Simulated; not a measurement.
**Os: stress in a strained cell**

Aim: deform Os (equal xx and yy strain of -3 %) and compute stress, forces and field gradients with LAPW, PAW and all-electron datasets made for the crystal.

Computed with an electronic-structure code (DFT PBE, scalar-relativistic, unless a step's input says otherwise).

**1. The starting structure**

Symmetry: P6_3/mmc, No. 194, hexagonal system. Conventional cell: a = 2.734 Å, b = 2.734 Å, c = 4.320 Å, α = 90.00°, β = 90.00°, γ = 120.00°. Os (site symmetry -6m2) has 12 Os at 2.68 to 2.73 Å as nearest neighbours.

Coordinates:

```cif
data_structure
_symmetry_space_group_name_H-M 'P6_3/mmc'
_symmetry_Int_Tables_number 194
_cell_length_a 2.7341
_cell_length_b 2.7341
_cell_length_c 4.3197
_cell_angle_alpha 90.000
_cell_angle_beta 90.000
_cell_angle_gamma 120.000
_cell_volume 27.96
loop_
_atom_site_label
_atom_site_type_symbol
_atom_site_symmetry_multiplicity
_atom_site_Wyckoff_symbol
_atom_site_fract_x
_atom_site_fract_y
_atom_site_fract_z
_atom_site_occupancy
Os1 Os 2 c 0.33333 0.66667 0.25000 1
```

The file gives the conventional cell by its symmetry; the runs use the cell typed in the input.

Atoms are numbered in the order of the input: Os1, Os2.

**2. The deformed structure**

Space group P6_3/mmc before, P6_3/mmc after.

**3. LAPW, all electrons**

Input file input.yaml:

```yaml
crystal:
  lattice:
    - [2.6520769762, 0.0, 0.0]
    - [-1.3260384882, 2.2967660342, 0.0]
    - [0.0, 0.0, 4.3197]
  atoms:
    - { symbol: Os, position: [0.3333333333, 0.6666666667, 0.25] }
    - { symbol: Os, position: [0.6666666667, 0.3333333333, 0.75] }
kpoints:
  mp_grid: { grid: [15, 15, 9] }
  band_path:
    path:
      - [0.0, 0.0, 0.0]
      - [0.5, 0.0, 0.0]
      - [0.3333333333, 0.3333333333, 0.0]
      - [0.0, 0.0, 0.0]
      - [0.0, 0.0, 0.5]
      - [0.5, 0.0, 0.5]
      - [0.3333333333, 0.3333333333, 0.5]
      - [0.0, 0.0, 0.5]
      - [0.5, 0.0, 0.5]
    npoints: 5
scf:
  occupations: { method: fermi_dirac, width: 0.05 }
hamiltonian:
  xc: pbe
  pseudopotentials: { kind: all_electron, lapw: { basis_error: 0.0005 } }
output:
  forces: true
  stress: true
  eigenvalues: true
```

Command:

```sh
dft run input.yaml --threads 1 --pin off --max-ram 3072MiB --backend cpu --events-out ev --progress --plain --runs-dir out
```

Output:

```text
LAPW: plane waves up to 9.259 Å⁻¹, error target 5.0e-4 eV per atom; small_component_spin mean_spin; Os in spheres of 1.324 Å, 46 of its electrons in bands, Dirac shells []
Engine: dft
Pseudopotentials: kind: all_electron
Pseudopotential: Os, LAPW, valence charge 46, Koelling and Harmon's equation, gaussian nucleus
Functional definition: PBE
  parameter kappa = 0.804
  parameter beta = 0.06672455060314922
  exchange = pbe_x(kappa = kappa, mu = beta*pi^2/3)
  correlation = pbe_c(beta = beta)
Crystal: 2 atoms, lattice volume = 26.312 Å³
Basis set: ecut = 326.5932459576848 eV, 337 PW (Γ), exchange–correlation at level 2
Bands: 56, of which v1, the nominal top of the filled ones, is band 46 counted from 1 (45 counted from 0)
Symmetry: 24 space group operations
Space group: P63/mmc (ITA 194), of the structure as read, at distance tolerance 3.0e-5 Å
k-points: 135 of 2025
Non-local potential: Os, projectors of the file, none
Initial density: superposition of atomic densities (chi_scale 0.1, normalization cell)
Initial wavefunctions: plane waves of lowest kinetic energy (no species holds an atomic orbital)
Functional: x = pbe(κ = 0.804, μ = 0.2195149727645171), c = pbe(β = 0.06672455060314922)
iter 1 solved again at ethr=8.47e-5 eV; its pass at ethr=1.00e-1 eV (dr2=7.80e-2 eV) is discarded
SCF iter   1: F=—  HF=-938851.831053 eV  |F-HF|=—  |Δ(HF+E_count)|=         —  Δρ=2.77e-2  dr2=7.83e-2  ethr=8.47e-5  ⟨swp⟩=3.0  Hψ=47090  notcnv=0
preconditioner: auto → Kerker (q_TF=auto, 3.361 Å⁻¹)  [metal: Δε(μ)=0.019 eV  Ē_g=44.411 eV  σ=0.050 eV  W_gap=0.09  n_scr=22 (ndim 8)  ℏωp=54.2 eV  f_vac=0.000  D(μ)=1.00/eV (n_scr^D=2)]
SCF iter   2: F=—  HF=-938851.564359 eV  |F-HF|=—  |Δ(HF+E_count)|=   2.67e-1  Δρ=1.22e-2  dr2=1.96e-2  ethr=8.47e-5  ⟨swp⟩=2.2  Hψ=23257  notcnv=0
SCF iter   3: F=—  HF=-938851.553279 eV  |F-HF|=—  |Δ(HF+E_count)|=   1.11e-2  Δρ=8.02e-3  dr2=9.90e-3  ethr=2.13e-5  ⟨swp⟩=2.0  Hψ=21915  notcnv=0  defer=1
SCF iter   4: F=—  HF=-938851.552420 eV  |F-HF|=—  |Δ(HF+E_count)|=   8.59e-4  Δρ=4.34e-3  dr2=3.58e-3  ethr=1.08e-5  ⟨swp⟩=2.0  Hψ=21914  notcnv=0
iter 5 solved again at ethr=3.43e-7 eV; its pass at ethr=3.89e-6 eV (dr2=3.15e-4 eV) is discarded
SCF iter   5: F=—  HF=-938851.552633 eV  |F-HF|=—  |Δ(HF+E_count)|=   2.13e-4  Δρ=1.16e-3  dr2=3.15e-4  ethr=3.43e-7  ⟨swp⟩=2.0  Hψ=37337  notcnv=0
SCF iter   6: F=—  HF=-938851.552645 eV  |F-HF|=—  |Δ(HF+E_count)|=   1.25e-5  Δρ=2.44e-4  dr2=9.94e-6  ethr=3.42e-7  ⟨swp⟩=2.0  Hψ=21913  notcnv=0
SCF iter   7: F=—  HF=-938851.552646 eV  |F-HF|=—  |Δ(HF+E_count)|=   6.36e-7  Δρ=6.29e-5  dr2=9.57e-7  ethr=1.08e-8  ⟨swp⟩=2.0  Hψ=21913  notcnv=0
SCF iter   8: F=-938851.552646 eV  HF=-938851.552646 eV  |F-HF|=1.64e-8  |Δ(HF+E_count)|=   1.08e-7  Δρ=1.73e-5  dr2=7.17e-8  ethr=1.04e-9  ⟨swp⟩=2.0  Hψ=21913  notcnv=0
SCF 1 converged in 8 iterations: F = -938851.552646 eV  dr2 = 7.17e-8
NSCF: frozen V_eff on 41 k-points
SCF converged after 8 iterations
Free energy (F): -938851.552646 eV
Harris-Foulkes:  -938851.552646 eV  (|F-HF|=1.64e-8)
Internal energy: -938851.544714 eV  (E = F + TS)
E sigma→0 (E₀):  -938851.548680 eV
Entropy (-TS):   -0.007932 eV (-3.966 meV/atom)
Fermi energy:    35.101024 eV
--- Per-component energies (eV) ---
  E_band       = -9999.619698
  E_kinetic    = 1058644.675843
  E_xc         = -18521.653169
  E_electrostatic = -1978974.567388  (all electrons and nuclei)
  E_smearing   = -0.007932  (= −TS)
  E_closure    = 0.000000  (closes the sum)
  E_atoms      = -938829.822605  (free atoms, spherical and without spin; not in F)
  Σ components = -938851.552646   (vs F -938851.552646, Δ=0.00e0)
  Basis errors (estimates in eV, not in F): energy 1.1e-4 per atom: plane waves 9.3e-5 (4.7e-5 summed), levels above the bands 5.1e-147, relativity 3.7e-8, radial functions 1.6e-5, core shells 1.7e-8; eigenvalues (radial functions only) 2.7e-6; not estimated: angular momenta, meshes, grids; target (lapw.basis_error) 5.0e-4; muffin-tin radii Os 1.324 Å
--- Forces (eV/Å), atoms counted from 1 ---
  atom   1  Os    -0.00000000     0.00000000     0.00000000
  atom   2  Os     0.00000000    -0.00000000     0.00000000
  max |Σ_I F_I| component: 1.85e-17 eV/Å
--- Stress (GPa, compression-positive) ---
       46.095745       0.000000       0.000000
        0.000000      46.095745       0.000000
        0.000000       0.000000      25.428476
  P = ⅓ Tr σ = 39.2067 GPa (392.067 kbar)
--- Band table (eV; the first three rows and the last of 135) ---
  k-point 0: bands = ["-430.8918", "-430.8918", "-430.8895", "-430.8895", "-430.8895", "-430.8895", "-232.4278", "-232.4278", "-232.4206", "-232.4206", "-232.4206", "-232.4206", "-232.4179", "-232.4179", "-232.4179", "-232.4179", "-51.5791", "-51.4439", "-12.0036", "-11.9977", "-11.9966", "-11.9936", "-11.9936", "-11.9899", "-11.9849", "-11.9849", "-11.9830", "-11.9830", "-11.9775", "-11.9775", "-11.9720", "-11.9709", "-11.7128", "-10.5473", "-10.5473", "-10.3691", "-10.3660", "-10.3660", "23.6366", "26.6961", "31.6806", "31.8179", "31.8179", "32.6574", "32.6574", "33.7276", "33.7276", "34.8124", "36.9976", "36.9976", "44.5064", "48.4561", "50.4310", "52.0658", "57.3994", "57.3994"]
  k-point 1: bands = ["-430.8918", "-430.8918", "-430.8895", "-430.8895", "-430.8895", "-430.8895", "-232.4278", "-232.4278", "-232.4206", "-232.4206", "-232.4206", "-232.4206", "-232.4179", "-232.4179", "-232.4179", "-232.4179", "-51.5751", "-51.4480", "-12.0035", "-11.9974", "-11.9970", "-11.9942", "-11.9942", "-11.9901", "-11.9845", "-11.9845", "-11.9838", "-11.9838", "-11.9766", "-11.9766", "-11.9719", "-11.9709", "-11.6747", "-10.5419", "-10.5419", "-10.4124", "-10.3715", "-10.3715", "23.7949", "26.7166", "31.5967", "31.7473", "31.7473", "32.5661", "32.5661", "33.9366", "33.9366", "34.3222", "37.0067", "37.0067", "45.1804", "48.0951", "51.1671", "51.5719", "56.0272", "56.0272"]
  k-point 2: bands = ["-430.8918", "-430.8918", "-430.8895", "-430.8895", "-430.8895", "-430.8895", "-232.4278", "-232.4278", "-232.4206", "-232.4206", "-232.4206", "-232.4206", "-232.4179", "-232.4179", "-232.4179", "-232.4179", "-51.5634", "-51.4598", "-12.0032", "-11.9979", "-11.9966", "-11.9951", "-11.9951", "-11.9906", "-11.9873", "-11.9873", "-11.9813", "-11.9813", "-11.9753", "-11.9753", "-11.9718", "-11.9710", "-11.5642", "-10.5360", "-10.5263", "-10.5263", "-10.3874", "-10.3874", "24.2497", "26.7463", "31.3785", "31.6265", "31.6265", "32.3341", "32.3341", "33.2090", "34.4567", "34.4567", "36.9763", "36.9763", "46.8624", "47.6882", "50.5384", "52.5814", "54.9608", "54.9608"]
  k-point 134: bands = ["-430.8918", "-430.8918", "-430.8895", "-430.8895", "-430.8895", "-430.8895", "-232.4278", "-232.4278", "-232.4206", "-232.4206", "-232.4206", "-232.4206", "-232.4179", "-232.4179", "-232.4179", "-232.4179", "-51.4126", "-51.4126", "-11.9954", "-11.9954", "-11.9944", "-11.9944", "-11.9935", "-11.9912", "-11.9910", "-11.9910", "-11.9809", "-11.9809", "-11.9806", "-11.9794", "-11.9794", "-11.9788", "-11.4310", "-11.4310", "-11.2025", "-11.1320", "-10.6168", "-10.6168", "28.8313", "28.8313", "29.5183", "29.9486", "31.4381", "31.4381", "33.3903", "33.7759", "37.0282", "37.0282", "43.8215", "43.8215", "45.5368", "45.5368", "46.9020", "47.8780", "55.3129", "55.3129"]
```

Wall time 42 s (1 thread of Intel Xeon 6975P-C (Granite Rapids), shared host); peak memory 0.79 GiB.

Result: pressure 39.21 GPa; no gap.

**4. Frozen-core PAW**

Input file input.yaml:

```yaml
crystal:
  lattice:
    - [2.6520769762, 0.0, 0.0]
    - [-1.3260384882, 2.2967660342, 0.0]
    - [0.0, 0.0, 4.3197]
  atoms:
    - { symbol: Os, position: [0.3333333333, 0.6666666667, 0.25] }
    - { symbol: Os, position: [0.6666666667, 0.3333333333, 0.75] }
kpoints:
  mp_grid: { grid: [15, 15, 9] }
scf:
  occupations: { method: fermi_dirac, width: 0.05 }
hamiltonian:
  xc: pbe
  pseudopotentials: { kind: paw }
output:
  forces: true
  stress: true
  eigenvalues: true
  efg: { contact_densities: true }
  write_density: true
  write_potential: true
  elf: true
  volumetric_format: npy
```

Command:

```sh
dft run input.yaml --threads 1 --pin off --max-ram 3072MiB --backend cpu --events-out ev --progress --plain --runs-dir out
```

Output:

```text
Os: output.efg is read without spin–orbit coupling, which moves field gradients at and beside such atoms by some per cent and up to a factor of two; PAW files take it under magnetization.noncollinear and magnetization.spin_orbit
[... 1 set-up line as earlier in the session ...]
Pseudopotentials: kind: paw
Pseudopotential: Os, paw, valence charge 16, recommended cutoff 420 eV (normal)
[... 5 set-up lines as earlier in the session ...]
Crystal: 2 atoms, lattice volume = 26.312 Å³
Basis set: ecut = 420 eV, 537 PW (Γ), exchange–correlation on 36×36×60 points (8 copies of the dense FFT grid, shifted against one another)
Bands: 20, of which v1, the nominal top of the filled ones, is band 16 counted from 1 (15 counted from 0)
[... 2 set-up lines as earlier in the session ...]
k-points: 135 of 2025
Non-local potential: Os, projectors of the file, l = 0: 3, l = 1: 2, l = 2: 2, l = 3: 1
PAW form: soft (Blöchl's): semilocal exchange-correlation on the pseudo side does not see the compensation charge
PAW one-centre angular grid: Os, 590 points (default); XC on 64 Gauss nodes
Initial density: superposition of atomic densities (neutral atoms: chi_scale 0, normalization atom), corrected by the library's trained network
Initial wavefunctions: pseudopotential atomic-orbital guess
[... 1 set-up line as earlier in the session ...]
SCF iter   1: F=—  HF=-22768.815391 eV  |F-HF|=—  |Δ(HF+E_count)|=         —  Δρ=9.01e-3  dr2=6.44e-3  ethr=1.77e-3  ⟨swp⟩=5.2  Hψ=10768  notcnv=0
preconditioner: auto → none  [metal: Δε(μ)=0.005 eV  Ē_g=7.437 eV  σ=0.050 eV  W_gap=0.02  n_scr=8 (ndim 8)  ℏωp=29.0 eV  f_vac=0.000  D(μ)=0.95/eV (n_scr^D=2)  sad-step TF]
SCF iter   2: F=—  HF=-22768.818285 eV  |F-HF|=—  |Δ(HF+E_count)|=   2.89e-3  Δρ=5.29e-3  dr2=2.18e-3  ethr=2.01e-5  ⟨swp⟩=2.3  Hψ=4624  notcnv=0
SCF iter   3: F=—  HF=-22768.819700 eV  |F-HF|=—  |Δ(HF+E_count)|=   1.41e-3  Δρ=2.51e-4  dr2=1.06e-5  ethr=6.81e-6  ⟨swp⟩=2.0  Hψ=3756  notcnv=0
SCF iter   4: F=—  HF=-22768.819712 eV  |F-HF|=—  |Δ(HF+E_count)|=   1.18e-5  Δρ=6.70e-5  dr2=3.53e-7  ethr=3.32e-8  ⟨swp⟩=2.7  Hψ=4847  notcnv=0
iter 5 did not close the SCF: its close was put off for the readings that it lacked (scf_convergence_deferred on its scf_iter line)
SCF iter   5: F=-22768.819712 eV  HF=-22768.819712 eV  |F-HF|=1.27e-10  |Δ(HF+E_count)|=   2.30e-7  Δρ=5.92e-6  dr2=4.53e-9  ethr=1.10e-9  ⟨swp⟩=2.7  Hψ=4423  notcnv=0
SCF iter   6: F=-22768.819712 eV  HF=-22768.819712 eV  |F-HF|=9.82e-11  |Δ(HF+E_count)|=  8.48e-10  Δρ=1.34e-6  dr2=2.67e-10  ethr=1.42e-11  ⟨swp⟩=5.0  Hψ=13967  notcnv=0
SCF 1 converged in 6 iterations: F = -22768.819712 eV  dr2 = 2.67e-10
SCF converged after 6 iterations
Free energy (F): -22768.819712 eV
Harris-Foulkes:  -22768.819712 eV  (|F-HF|=9.82e-11)
Internal energy: -22768.811787 eV  (E = F + TS)
E sigma→0 (E₀):  -22768.815749 eV
Entropy (-TS):   -0.007925 eV (-3.962 meV/atom)
Fermi energy:    27.963163 eV
--- Per-component energies (eV) ---
  E_band       = -73.150354
  E_kinetic    = 1131.290334
  E_local      = -1443.862667  (includes V_loc(G=0)·N_el)
  E_nonlocal   = -2.400552
  E_hartree    = 617.124797
  E_xc         = -536.342290
  E_vxc        = -572.084019  (∫ρ·V_xc dr)
  E_paw        = -18024.677772  (= ΣΔE_a)
  E_vpaw       = -420.342200  (= ΣTr[D̂ρ^β])
  E_aug_tail   = -0.000135  (compensation charges beyond the density's cutoff)
  E_ewald      = -4509.943502
  E_smearing   = -0.007925  (= −TS)
  E_closure    = 0.000000  (closes the sum)
  Σ components = -22768.819712   (vs F -22768.819712, Δ=0.00e0)
--- Forces (eV/Å), atoms counted from 1 ---
  atom   1  Os    -0.00000000     0.00000000     0.00000000
  atom   2  Os     0.00000000    -0.00000000     0.00000000
  max |Σ_I F_I| component: 2.78e-17 eV/Å
--- Stress (GPa, compression-positive) ---
       46.190601      -0.000000       0.000000
       -0.000000      46.190601       0.000000
        0.000000       0.000000      25.519098
  P = ⅓ Tr σ = 39.3001 GPa (393.001 kbar)
--- PAW observables at the nuclei: V_zz in 10²¹ V/m², potentials from the cell's mean, atoms counted from 1 ---
  atom   1  Os V_zz =    -0.809247   η = 0.0000   by run symmetry: allowed
            electrostatic potential = -15472.584932 V   contact ρ = 10311582.173326 e/Å³
  atom   2  Os V_zz =    -0.809247   η = 0.0000   by run symmetry: allowed
            electrostatic potential = -15472.584932 V   contact ρ = 10311582.173326 e/Å³
--- Band table (eV; the first three rows and the last of 135) ---
  k-point 0: bands = ["-58.6978", "-58.5622", "-18.8432", "-17.6777", "-17.6777", "-17.4972", "-17.4934", "-17.4934", "16.4880", "19.5534", "24.5398", "24.6775", "24.6775", "25.5175", "25.5175", "26.5883", "26.5883", "27.6722", "29.8613", "29.8613"]
  k-point 1: bands = ["-58.6938", "-58.5663", "-18.8052", "-17.6721", "-17.6721", "-17.5407", "-17.4990", "-17.4990", "16.6467", "19.5739", "24.4559", "24.6067", "24.6067", "25.4261", "25.4261", "26.7975", "26.7975", "27.1824", "29.8702", "29.8702"]
  k-point 2: bands = ["-58.6821", "-58.5782", "-18.6948", "-17.6647", "-17.6563", "-17.6563", "-17.5152", "-17.5152", "17.1024", "19.6035", "24.2378", "24.4857", "24.4857", "25.1940", "25.1940", "26.0696", "27.3180", "27.3180", "29.8394", "29.8394"]
  k-point 134: bands = ["-58.5309", "-58.5309", "-18.5622", "-18.5622", "-18.3310", "-18.2611", "-17.7478", "-17.7478", "21.6905", "21.6905", "22.3786", "22.8091", "24.2988", "24.2988", "26.2520", "26.6380", "29.8917", "29.8917", "36.6771", "36.6771"]
```

Wall time 2.9 s (1 thread of Intel Xeon 6975P-C (Granite Rapids), shared host); peak memory 0.44 GiB.

In short: pressure 39.30 GPa; no gap; Vzz Os1 -0.81 (η = 0.00) (10²¹ V/m²).

Density in a lattice plane of the grid's cell (edges 2.65 and 4.32 Å, at 0.333 of the third edge), which holds Os.

Values in e/Å³, 12 rows by 8 columns:
```
0.54 0.39 0.42 0.70 1.57 2.62 2.35 1.20
0.94 0.49 0.56 1.56 4.75 6.93 6.47 3.54
1.26 0.55 0.67 2.21 6.41 7.89 7.72 4.94
0.94 0.49 0.56 1.56 4.75 6.93 6.47 3.54
0.54 0.39 0.42 0.70 1.57 2.62 2.35 1.20
0.42 0.38 0.39 0.45 0.54 0.60 0.59 0.50
0.54 0.63 0.62 0.52 0.44 0.40 0.41 0.45
0.94 1.48 1.38 0.83 0.49 0.40 0.41 0.55
1.26 2.14 1.98 1.08 0.54 0.41 0.43 0.63
0.94 1.48 1.38 0.83 0.49 0.40 0.41 0.55
0.54 0.63 0.62 0.52 0.44 0.40 0.41 0.45
0.42 0.38 0.39 0.45 0.54 0.60 0.59 0.50
```
Columns run along the first of these edges and rows up along the second, over one cell in 8 and 12 even steps from the bottom left corner. Atoms in the plane (fractional): Os at (0.67, 0.75).

ELF in the same plane.

Values, 12 rows by 8 columns:
```
0.28 0.35 0.33 0.29 0.43 0.54 0.51 0.37
0.32 0.34 0.31 0.41 0.67 0.63 0.65 0.61
0.38 0.35 0.32 0.50 0.68 0.39 0.49 0.66
0.32 0.34 0.31 0.41 0.67 0.63 0.65 0.61
0.28 0.35 0.33 0.29 0.43 0.54 0.51 0.37
0.36 0.31 0.32 0.36 0.30 0.25 0.26 0.33
0.28 0.25 0.26 0.31 0.37 0.36 0.37 0.36
0.32 0.41 0.39 0.31 0.30 0.35 0.34 0.29
0.38 0.50 0.48 0.35 0.28 0.33 0.32 0.28
0.32 0.41 0.39 0.31 0.30 0.35 0.34 0.29
0.28 0.25 0.26 0.31 0.37 0.36 0.37 0.36
0.36 0.31 0.32 0.36 0.30 0.25 0.26 0.33
```
Columns run along the first of these edges and rows up along the second, over one cell in 8 and 12 even steps from the bottom left corner. Atoms in the plane (fractional): Os at (0.67, 0.75).

Both are smooth fields of the valence electrons: close to the nuclei they are not physical.

(Continued in part 2 of 2.)
